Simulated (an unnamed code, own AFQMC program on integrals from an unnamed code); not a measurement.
# ZrF+ (triplet): AFQMC on the coupled-cluster ladder, def2-TZVP

Aim: compute ZrF+ (triplet) with auxiliary-field quantum Monte Carlo on the same integrals as coupled cluster, and set the energies side by side.

Method: def2-TZVP, frozen cores; program: unnamed code, Gaussian basis, and an in-house AFQMC program on its integrals; all values are calculated.

Plan: CCSD(T) on ROHF; PBE (unrestricted); CCSDT(Q) on ROHF; r2SCAN (unrestricted); PBE0 (unrestricted); B3LYP (unrestricted); wB97M-V (unrestricted); B2PLYP (unrestricted); Phaseless AFQMC, CISD trial on ROHF; Phaseless AFQMC, single-determinant trial on ROHF; Free-projection AFQMC, CISD trial on ROHF; CCSD(T) on UHF; CCSDT(Q) on UHF; Phaseless AFQMC, CISD trial on UHF; Phaseless AFQMC, single-determinant trial on UHF; Free-projection AFQMC, CISD trial on UHF.

## 1. What is computed

The geometry is a PBE0/def2-TZVP stationary point (not a proven minimum) of the parent state, kept for this charge and spin. No spin-orbit coupling is included. Elements past krypton take def2 core potentials.

2 atoms, charge 1, spin multiplicity 3.

Atoms are counted from 1 here; the program's logs count them from 0.

Bond lengths: Zr1–F2 1.889 Å.

## 2. CCSD(T) on ROHF

Contents of in.yaml:

```yaml
crystal:
  periodic: [false, false, false]
  atoms:
    - {symbol: Zr, position_ang: [0.000000, 0.000000, 0.000000]}
    - {symbol: F, position_ang: [0.000000, 0.000000, 1.888800]}
basis:
  gaussian: {orbitals: def2-TZVP}
total_charge: 1
magnetization: {spin_polarized: false, initial_magnetization: 2}
correlation: {method: ccsd_t, electrons: outside_noble_gas, hamiltonian_folder: ham}
```

Launch:

```console
$ dft run in.yaml --threads 1 --pin off --events-out ev --progress --plain --max-ram 24576MiB --backend cuda --devices 0, --max-vram 18GiB
```

The program printed, shortened:

```text
Functional definition: HF
  name "HF"
  cite "Fock, Z. Phys. 61, 126 (1930) doi:10.1007/BF01340294"
  parent pbe
[...]
573 factors; integrals over basis functions are off by at most 1.3e-3 eV
[...]
mean field -3967.34620823 eV, -145.7972839886 hartree, gradient 1.9e-6 eV, S^2 2.000000; 26 other end points of the search recorded, 0 dependent functions left out
[...]
determinant -3967.34620823 eV, -145.7972839886 hartree, with singles and doubles -3975.30503576 eV, -146.0897655057 hartree
determinant -3967.16622219 eV, -145.7906696235 hartree, with singles and doubles -3975.05847655 eV, -146.0807046217 hartree
determinant -3967.08046251 eV, -145.7875180134 hartree, with singles and doubles -3975.09277047 eV, -146.0819649000 hartree
determinant -3966.90728012 eV, -145.7811536780 hartree, with singles and doubles -3974.75687964 eV, -146.0696211399 hartree
determinant -3966.83706088 eV, -145.7785731687 hartree, with singles and doubles -3974.73730935 eV, -146.0689019451 hartree
determinant -3966.20391864 eV, -145.7553056205 hartree, with singles and doubles -3974.19290911 eV, -146.0488956052 hartree
determinant -3965.85132743 eV, -145.7423481324 hartree, with singles and doubles -3973.73474713 eV, -146.0320584629 hartree
determinant -3964.82957622 eV, -145.7047994681 hartree, with singles and doubles -3972.76773433 eV, -145.9965213981 hartree
determinant -3967.34620823 eV, -145.7972839886 hartree, with singles and doubles -3975.33385811 eV, -146.0908247075 hartree
determinant -3967.16622219 eV, -145.7906696235 hartree, with singles and doubles -3975.12095796 eV, -146.0830007713 hartree
determinant -3967.08046251 eV, -145.7875180134 hartree, with singles and doubles -3975.13695557 eV, -146.0835886727 hartree
determinant -3966.90728012 eV, -145.7811536780 hartree, with singles and doubles -3974.80674603 eV, -146.0714536960 hartree
[...]
5 core orbitals not correlated: weight in the atoms' cores, before any rotation towards them, 0.711 or more for the frozen orbitals, at most 0.284 for the correlated occupied ones
reference -3967.34620823 eV, -145.7972839886 hartree; 6, 4 occupied and 60, 62 virtual orbitals, 573 factors
second order -8.06066393 eV of doubles, -0.00449583 eV of singles
cycle   1  -7.98765024 eV  change   -3.5e-7 eV  update   3.5e-6
perturbative correction -0.30635929 eV, -0.0112584963 hartree
Total energy: -3975.64021776 eV, -146.1020832168 hartree
```

Wall time 12 s (1 × NVIDIA H100 80GB HBM3 with 1 thread of AMD EPYC 7R13 (Zen 3), shared host); peak host memory 1.7 GiB.

From the report: correlation -8.2940 eV; T1 0.024; largest double amplitude 0.03.

This run also writes the integrals to the folder ham.

## 3. PBE (unrestricted)

Contents of in.yaml:

```yaml
crystal:
  periodic: [false, false, false]
  atoms:
    - {symbol: Zr, position_ang: [0.000000, 0.000000, 0.000000]}
    - {symbol: F, position_ang: [0.000000, 0.000000, 1.888800]}
basis:
  gaussian: {orbitals: def2-TZVP}
total_charge: 1
magnetization: {spin_polarized: true, initial_magnetization: 2}
hamiltonian: {xc: {name: PBE}}
output: {orbitals: {seedname: orbitals}}
```

Launch:

```console
$ dft run in.yaml --threads 1 --pin off --events-out ev --progress --plain --max-ram 8192MiB --backend cpu
```

The program printed, shortened:

```text
Functional definition: PBE
  name "PBE"
  cite "Perdew, Burke & Ernzerhof, Phys. Rev. Lett. 77, 3865 (1996) doi:10.1103/PhysRevLett.77.3865"
  parent pbe
[...]
477 factors; their error is unknown
[...]
mean field -3988.40067520 eV, -146.5710213786 hartree, gradient 3.2e-6 eV, S^2 2.002941; 12 other end points of the search recorded, 0 dependent functions left out
reference -3988.40071420 eV, -146.5710228117 hartree; 11, 9 occupied and 60, 62 virtual orbitals, 477 factors
Total energy: -3988.40071420 eV, -146.5710228117 hartree
```

It took 15 s on 1 thread of AMD EPYC 7R13 (Zen 3), shared host; peak memory 1.7 GiB.

From the report: ⟨S²⟩ of the determinant 2.003 (pure triplet: 2.00).

## 4. CCSDT(Q) on ROHF

Contents of in.yaml:

```yaml
crystal:
  periodic: [false, false, false]
  atoms:
    - {symbol: Zr, position_ang: [0.000000, 0.000000, 0.000000]}
    - {symbol: F, position_ang: [0.000000, 0.000000, 1.888800]}
basis:
  gaussian: {orbitals: def2-TZVP}
total_charge: 1
magnetization: {spin_polarized: false, initial_magnetization: 2}
correlation: {method: ccsdt_q, electrons: outside_noble_gas}
```

Launch:

```console
$ dft run in.yaml --threads 1 --pin off --events-out ev --progress --plain --max-ram 24576MiB --backend cuda --devices 0, --max-vram 18GiB
```

The program printed, shortened:

```text
Functional definition: HF
  name "HF"
  cite "Fock, Z. Phys. 61, 126 (1930) doi:10.1007/BF01340294"
  parent pbe
[...]
991 factors; integrals over basis functions are off by at most 1.5e-7 eV
[...]
mean field -3967.34626082 eV, -145.7972859211 hartree, gradient 3.2e-7 eV, S^2 2.000000; 26 other end points of the search recorded, 0 dependent functions left out
[...]
determinant -3967.34626082 eV, -145.7972859211 hartree, with singles and doubles -3975.30509676 eV, -146.0897677475 hartree
determinant -3967.16628094 eV, -145.7906717827 hartree, with singles and doubles -3975.05853496 eV, -146.0807067683 hartree
determinant -3967.08052154 eV, -145.7875201827 hartree, with singles and doubles -3975.09284011 eV, -146.0819674593 hartree
determinant -3966.90734056 eV, -145.7811558994 hartree, with singles and doubles -3974.75695276 eV, -146.0696238271 hartree
[...]
determinant -3967.16628094 eV, -145.7906717827 hartree, with singles and doubles -3975.12102431 eV, -146.0830032097 hartree
determinant -3967.08052154 eV, -145.7875201827 hartree, with singles and doubles -3975.13702206 eV, -146.0835911161 hartree
determinant -3966.90734056 eV, -145.7811558994 hartree, with singles and doubles -3974.80680438 eV, -146.0714558401 hartree
5 core orbitals not correlated: weight in the atoms' cores, before any rotation towards them, 0.711 or more for the frozen orbitals, at most 0.284 for the correlated occupied ones
reference -3967.34626082 eV, -145.7972859211 hartree; 6, 4 occupied and 60, 62 virtual orbitals, 991 factors
second order -8.06067723 eV of doubles, -0.00449571 eV of singles
cycle   1  -7.67469931 eV  change    3.9e-1 eV  update   1.2e-1
[...]
cycle  21  -8.29534402 eV  change    1.6e-7 eV  update   6.7e-7
perturbative correction -0.00255542 eV, -0.0000939098 hartree
Total energy: -3975.64416026 eV, -146.1022281010 hartree
```

Wall time 15 s (1 × NVIDIA H100 80GB HBM3 with 1 thread of AMD EPYC 7R13 (Zen 3), shared host); peak host memory 1.7 GiB.

From the report: correlation -8.2979 eV; T1 0.025; largest double amplitude 0.03.

## 5. r2SCAN (unrestricted)

Edit in.yaml of step 4 so:

```diff
@@ -8,3 +8,3 @@
 total_charge: 1
-magnetization: {spin_polarized: false, initial_magnetization: 2}
-correlation: {method: ccsdt_q, electrons: outside_noble_gas}
+magnetization: {spin_polarized: true, initial_magnetization: 2}
+hamiltonian: {xc: {name: r2SCAN}}
```

Launch:

```console
$ dft run in.yaml --threads 1 --pin off --events-out ev --progress --plain --max-ram 8192MiB --backend cpu
```

The program printed, shortened:

```text
Functional definition: r2SCAN
  name "r2SCAN"
  cite "Furness, Kaplan, Ning, Perdew & Sun, J. Phys. Chem. Lett. 11, 8208 (2020) doi:10.1021/acs.jpclett.0c02405"
  cite "Furness, Kaplan, Ning, Perdew & Sun, J. Phys. Chem. Lett. 11, 9248 (2020) doi:10.1021/acs.jpclett.0c03077"
  parent r2scan
[...]
477 factors; their error is unknown
[...]
mean field -3990.21493456 eV, -146.6376941802 hartree, gradient 2.2e-6 eV, S^2 2.004726; 20 other end points of the search recorded, 0 dependent functions left out
reference -3990.21494743 eV, -146.6376946530 hartree; 11, 9 occupied and 60, 62 virtual orbitals, 477 factors
Total energy: -3990.21494743 eV, -146.6376946530 hartree
```

Wall time 44 s (1 thread of AMD EPYC 7R13 (Zen 3), shared host); peak memory 1.7 GiB.

From the report: ⟨S²⟩ of the determinant 2.005 (pure triplet: 2.00).

## 6. PBE0 (unrestricted)

Edit in.yaml of step 5 so:

```diff
@@ -9,2 +9,3 @@
 magnetization: {spin_polarized: true, initial_magnetization: 2}
-hamiltonian: {xc: {name: r2SCAN}}
+hamiltonian: {xc: {name: PBE0}}
+output: {orbitals: {seedname: orbitals}}
```

The command is unchanged.

The program printed, shortened:

```text
Functional definition: PBE0
  name "PBE0"
  cite "Adamo & Barone, J. Chem. Phys. 110, 6158 (1999) doi:10.1063/1.478522"
  cite "Perdew, Burke & Ernzerhof, Phys. Rev. Lett. 77, 3865 (1996) doi:10.1103/PhysRevLett.77.3865"
  parent pbe
[...]
555 factors; their error is unknown
[...]
mean field -3987.70796869 eV, -146.5455648837 hartree, gradient 6.8e-6 eV, S^2 2.002978; 9 other end points of the search recorded, 0 dependent functions left out
reference -3987.70799699 eV, -146.5455659240 hartree; 11, 9 occupied and 60, 62 virtual orbitals, 555 factors
Total energy: -3987.70799699 eV, -146.5455659240 hartree
```

Wall time 14 s (1 thread of AMD EPYC 7R13 (Zen 3), shared host); peak memory 1.7 GiB.

From the report: ⟨S²⟩ of the determinant 2.003 (pure triplet: 2.00).

## 7. B3LYP (unrestricted)

Edit in.yaml of step 6 so:

```diff
@@ -9,3 +9,2 @@
 magnetization: {spin_polarized: true, initial_magnetization: 2}
-hamiltonian: {xc: {name: PBE0}}
-output: {orbitals: {seedname: orbitals}}
+hamiltonian: {xc: {name: B3LYP}}
```

The command is unchanged.

The program printed, shortened:

```text
Functional definition: B3LYP
  name "B3LYP"
  cite "Stephens, Devlin, Chabalowski & Frisch, J. Phys. Chem. 98, 11623 (1994) doi:10.1021/j100096a001"
  cite "Becke, Phys. Rev. A 38, 3098 (1988) doi:10.1103/PhysRevA.38.3098"
  cite "Lee, Yang & Parr, Phys. Rev. B 37, 785 (1988) doi:10.1103/PhysRevB.37.785"
  cite "Vosko, Wilk & Nusair, Can. J. Phys. 58, 1200 (1980) doi:10.1139/p80-159"
[...]
511 factors; their error is unknown
[...]
mean field -3991.07418219 eV, -146.6692709483 hartree, gradient 1.3e-5 eV, S^2 2.001704; 4 other end points of the search recorded, 0 dependent functions left out
reference -3991.07436706 eV, -146.6692777420 hartree; 11, 9 occupied and 60, 62 virtual orbitals, 511 factors
Total energy: -3991.07436706 eV, -146.6692777420 hartree
```

Wall time 8.5 s (1 thread of AMD EPYC 7R13 (Zen 3), shared host); peak memory 1.7 GiB.

From the report: ⟨S²⟩ of the determinant 2.002 (pure triplet: 2.00).

## 8. wB97M-V (unrestricted)

Edit in.yaml of step 7 so:

```diff
@@ -9,2 +9,3 @@
 magnetization: {spin_polarized: true, initial_magnetization: 2}
-hamiltonian: {xc: {name: B3LYP}}
+hamiltonian: {xc: {name: wB97M-V}}
+output: {orbitals: {seedname: orbitals}}
```

Launched as before.

The program printed, shortened:

```text
Functional definition: wB97M-V
  name "wB97M-V"
  cite "Mardirossian & Head-Gordon, J. Chem. Phys. 144, 214110 (2016) doi:10.1063/1.4952647"
  cite "Becke, J. Chem. Phys. 107, 8554 (1997) doi:10.1063/1.475007"
  cite "Vydrov & Van Voorhis, J. Chem. Phys. 133, 244103 (2010) doi:10.1063/1.3521275"
  # Of w^i u^j: cxij and so on, Table III.
[...]
  gx(w, u) = 1 - cx + cx01*u + cx10*w
  gss(w, u) = css00 + css04*u^4 + css10*w + css20*w^2 + css43*w^4*u^3
  gos(w, u) = cos00 + cos10*w + (cos20 + cos21*u)*w^2 + (cos60 + cos61*u)*w^6
[...]
      + integral(e_c_pw_mod_opposite_spin*gos(b97_w_opposite, b97_u_opposite)) + vv10(b, c)
508 factors; their error is unknown
123 factors; integrals over basis functions are off by at most 6.2e-5 eV
[...]
mean field -3987.74155079 eV, -146.5467990033 hartree, gradient 1.2e-5 eV, S^2 2.001814; 9 other end points of the search recorded, 0 dependent functions left out
reference -3987.74159562 eV, -146.5468006507 hartree; 11, 9 occupied and 60, 62 virtual orbitals, 508 factors
Total energy: -3987.74159562 eV, -146.5468006507 hartree
```

Wall time 37 s (1 thread of AMD EPYC 7R13 (Zen 3), shared host); peak memory 1.7 GiB.

From the report: ⟨S²⟩ of the determinant 2.002 (pure triplet: 2.00).

## 9. B2PLYP (unrestricted)

Edit in.yaml of step 8 so:

```diff
@@ -9,3 +9,3 @@
 magnetization: {spin_polarized: true, initial_magnetization: 2}
-hamiltonian: {xc: {name: wB97M-V}}
-output: {orbitals: {seedname: orbitals}}
+hamiltonian: {xc: {name: B2PLYP}}
+correlation: {electrons: outside_noble_gas}
```

The command is unchanged.

The program printed, shortened:

```text
Functional definition: B2PLYP
  name "B2PLYP"
  cite "Grimme, J. Chem. Phys. 124, 034108 (2006) doi:10.1063/1.2148954"
  cite "Becke, Phys. Rev. A 38, 3098 (1988) doi:10.1103/PhysRevA.38.3098"
  cite "Lee, Yang & Parr, Phys. Rev. B 37, 785 (1988) doi:10.1103/PhysRevB.37.785"
[...]
573 factors; integrals over basis functions are off by at most 1.3e-3 eV
[...]
mean field -3982.42781715 eV, -146.3515228938 hartree, gradient 2.4e-6 eV, S^2 2.002529; 9 other end points of the search recorded, 0 dependent functions left out
5 core orbitals not correlated: weight in the atoms' cores, before any rotation towards them, 0.848 or more for the frozen orbitals, at most 0.148 for the correlated occupied ones
reference -3982.42793288 eV, -146.3515271467 hartree; 6, 4 occupied and 60, 62 virtual orbitals, 573 factors
second order -9.95830185 eV of doubles, -0.00000000 eV of singles
Total energy: -3985.11667438 eV, -146.4503365743 hartree
```

It took 13 s on 1 thread of AMD EPYC 7R13 (Zen 3), shared host; peak memory 1.7 GiB.

From the report: ⟨S²⟩ of the determinant 2.003 (pure triplet: 2.00).

## 10. Phaseless AFQMC, CISD trial on ROHF

It reads the integrals that the CCSD(T) run on this determinant wrote.

Launch:

```console
$ afqmc ham --method phaseless --trial cisd --walkers 3800 --populations 20 --least-time 60 --time-step 0.005 --steps-per-block 50 --equilibration-blocks 40 --max-blocks 4000 --target-error 0.00019 --factor-cut 1e-05 --start spin_pure --seed 5498 --release-times 0.24,0.51,0.99,1.62,2.4 --release-step 0.03 --release-every 3 --taylor-order 6
```

The program printed:

```text
orbitals 66  electrons 6 4  factors 497 of 573
reference energy -145.79728399 Eh
CCSD correlation -0.29354077 Eh in 16 cycles, weight of the determinant in the CISD state 0.9262
energy of the start -146.090820 Eh
 block  time / (1/Eh)  mean weight  energy / Eh
     1     0.250  0.9994  -146.092627
     2     0.500  1.0000  -146.096401
     3     0.750  1.0004  -146.099720
     4     1.000  0.9997  -146.099972
     5     1.250  1.0002  -146.100974
     6     1.500  0.9998  -146.100823
     7     1.750  0.9998  -146.101645
     8     2.000  0.9997  -146.100688
     9     2.250  1.0004  -146.101614
    10     2.500  0.9997  -146.101384
    13     3.250  0.9999  -146.101322
    16     4.000  1.0000  -146.102902
    19     4.750  1.0000  -146.102622
    22     5.500  0.9997  -146.103435
    25     6.250  1.0001  -146.100680
    28     7.000  1.0004  -146.102998
    31     7.750  0.9993  -146.102169
    34     8.500  0.9995  -146.104537
    37     9.250  0.9994  -146.102042
    40    10.000  1.0002  -146.101982
    43    10.750  1.0000  -146.102182
    46    11.500  1.0000  -146.101366
    49    12.250  1.0001  -146.104604
    52    13.000  1.0001  -146.104455
    55    13.750  0.9994  -146.101355
    58    14.500  1.0004  -146.103331
    61    15.250  1.0002  -146.101521
    64    16.000  1.0000  -146.102561
    67    16.750  0.9998  -146.102537
    70    17.500  0.9996  -146.101080
    73    18.250  1.0000  -146.102804
    76    19.000  0.9999  -146.105132
    79    19.750  0.9997  -146.102992
    82    20.500  0.9998  -146.103673
    85    21.250  1.0000  -146.103369
    88    22.000  0.9999  -146.102734
    91    22.750  1.0001  -146.103182
    94    23.500  1.0003  -146.104375
    97    24.250  1.0003  -146.103130
   100    25.000  1.0001  -146.101029
   103    25.750  0.9997  -146.101306
   106    26.500  0.9999  -146.101825
   109    27.250  1.0002  -146.104332
   112    28.000  0.9999  -146.101848
   115    28.750  1.0000  -146.102538
   118    29.500  1.0001  -146.102617
   121    30.250  0.9996  -146.103869
   124    31.000  0.9998  -146.102716
   127    31.750  1.0000  -146.103547
   130    32.500  1.0006  -146.101159
   133    33.250  1.0002  -146.100886
   136    34.000  0.9999  -146.100975
   139    34.750  0.9998  -146.102100
   142    35.500  1.0004  -146.101475
   145    36.250  1.0004  -146.102861
   148    37.000  0.9999  -146.102438
error from the spread of 20 populations
released: time / (1/Eh)  energy / Eh  error  mean overlap
  0.24  -146.102550  0.000180  0.9974
  0.51  -146.102380  0.000143  0.9954
  0.99  -146.102417  0.000142  0.9882
  1.62  -146.102139  0.000142  0.9808
  2.40  -146.102372  0.000288  0.9734
energy -146.102459 +/- 0.000181 Eh
```

Hardware: 1 × NVIDIA H100 80GB HBM3 with 2 threads of AMD EPYC 7R13 (Zen 3), shared host.

Energy -3975.6504 ± 0.0049 eV. Caveats: constraint bias not in the error.

## 11. Phaseless AFQMC, single-determinant trial on ROHF

It reads the integrals that the CCSD(T) run on this determinant wrote.

Launch:

```console
$ afqmc ham --method phaseless --trial hf --walkers 3800 --populations 20 --least-time 40 --time-step 0.005 --steps-per-block 20 --equilibration-blocks 160 --max-blocks 4000 --target-error 0.0009500000000000001 --factor-cut 1e-05 --start spin_pure --seed 1959 --taylor-order 6
```

The program printed:

```text
orbitals 66  electrons 6 4  factors 497 of 573
reference energy -145.79728399 Eh
CCSD correlation -0.29354077 Eh in 16 cycles, weight of the determinant in the CISD state 0.9262
energy of the start -145.797284 Eh
 block  time / (1/Eh)  mean weight  energy / Eh
     1     0.100  1.0022  -145.934016
     2     0.200  1.0033  -145.995878
     3     0.300  1.0023  -146.029149
     4     0.400  1.0019  -146.051528
     5     0.500  1.0018  -146.063538
     6     0.600  1.0012  -146.067030
     7     0.700  1.0012  -146.077860
     8     0.800  1.0001  -146.082941
     9     0.900  1.0009  -146.080815
    10     1.000  1.0001  -146.083271
    19     1.900  0.9989  -146.089683
    28     2.800  1.0000  -146.100145
    37     3.700  0.9999  -146.115108
    46     4.600  1.0001  -146.107756
    55     5.500  1.0001  -146.114725
    64     6.400  1.0003  -146.102204
    73     7.300  1.0001  -146.103196
    82     8.200  1.0004  -146.097281
    91     9.100  1.0002  -146.112380
   100    10.000  0.9999  -146.107735
   109    10.900  0.9997  -146.111435
   118    11.800  0.9999  -146.103835
   127    12.700  1.0000  -146.107794
   136    13.600  1.0000  -146.121274
   145    14.500  1.0006  -146.120762
   154    15.400  0.9996  -146.102908
   163    16.300  0.9998  -146.110760
   172    17.200  1.0003  -146.097694
   181    18.100  1.0001  -146.100189
   190    19.000  1.0005  -146.108399
   199    19.900  1.0006  -146.119255
   208    20.800  0.9997  -146.110575
   217    21.700  1.0003  -146.108078
   226    22.600  0.9996  -146.107932
   235    23.500  0.9996  -146.102921
   244    24.400  1.0006  -146.103838
   253    25.300  1.0009  -146.106962
   262    26.200  0.9996  -146.107156
   271    27.100  0.9995  -146.102044
   280    28.000  0.9993  -146.108544
   289    28.900  1.0005  -146.115443
   298    29.800  1.0002  -146.107135
   307    30.700  0.9998  -146.113483
   316    31.600  0.9996  -146.099230
   325    32.500  0.9995  -146.106613
   334    33.400  0.9998  -146.097402
   343    34.300  0.9997  -146.101223
   352    35.200  1.0009  -146.102674
error from the spread of 20 populations
energy -146.106083 +/- 0.000910 Eh
```

Energy -3975.7491 ± 0.0248 eV. Caveats: constraint bias not in the error.

## 12. Free-projection AFQMC, CISD trial on ROHF

It reads the integrals that the CCSD(T) run on this determinant wrote.

Launch:

```console
$ afqmc ham --method free --trial cisd --walkers 3800 --time-step 0.03 --max-blocks 4000 --target-error 0.00038 --factor-cut 1e-05 --seed 186 --times 0,0.21,0.42,0.81,1.2,1.8,2.4,3 --taylor-order 8
```

The program printed:

```text
orbitals 66  electrons 6 4  factors 497 of 573
reference energy -145.79728399 Eh
CCSD correlation -0.29354077 Eh in 16 cycles, weight of the determinant in the CISD state 0.9262
repeat  energy at the last time / Eh  error
    10  -146.102460  0.000439
    20  -146.102200  0.000289
    30  -146.102191  0.000217
time / (1/Eh)  energy / Eh  error  mean overlap
  0.00  -146.090769  0.000039  1.0794
  0.21  -146.098011  0.000051  1.0765
  0.42  -146.099814  0.000071  1.0747
  0.81  -146.100981  0.000067  1.0763
  1.20  -146.101684  0.000105  1.0779
  1.80  -146.102172  0.000149  1.0727
  2.40  -146.102342  0.000180  1.0691
  3.00  -146.102175  0.000211  1.0700
energy -146.102175 +/- 0.000211 Eh
```

Energy -3975.6427 ± 0.0057 eV. Caveats: remainder of the start not in the error.

[end of part 1 of 2]
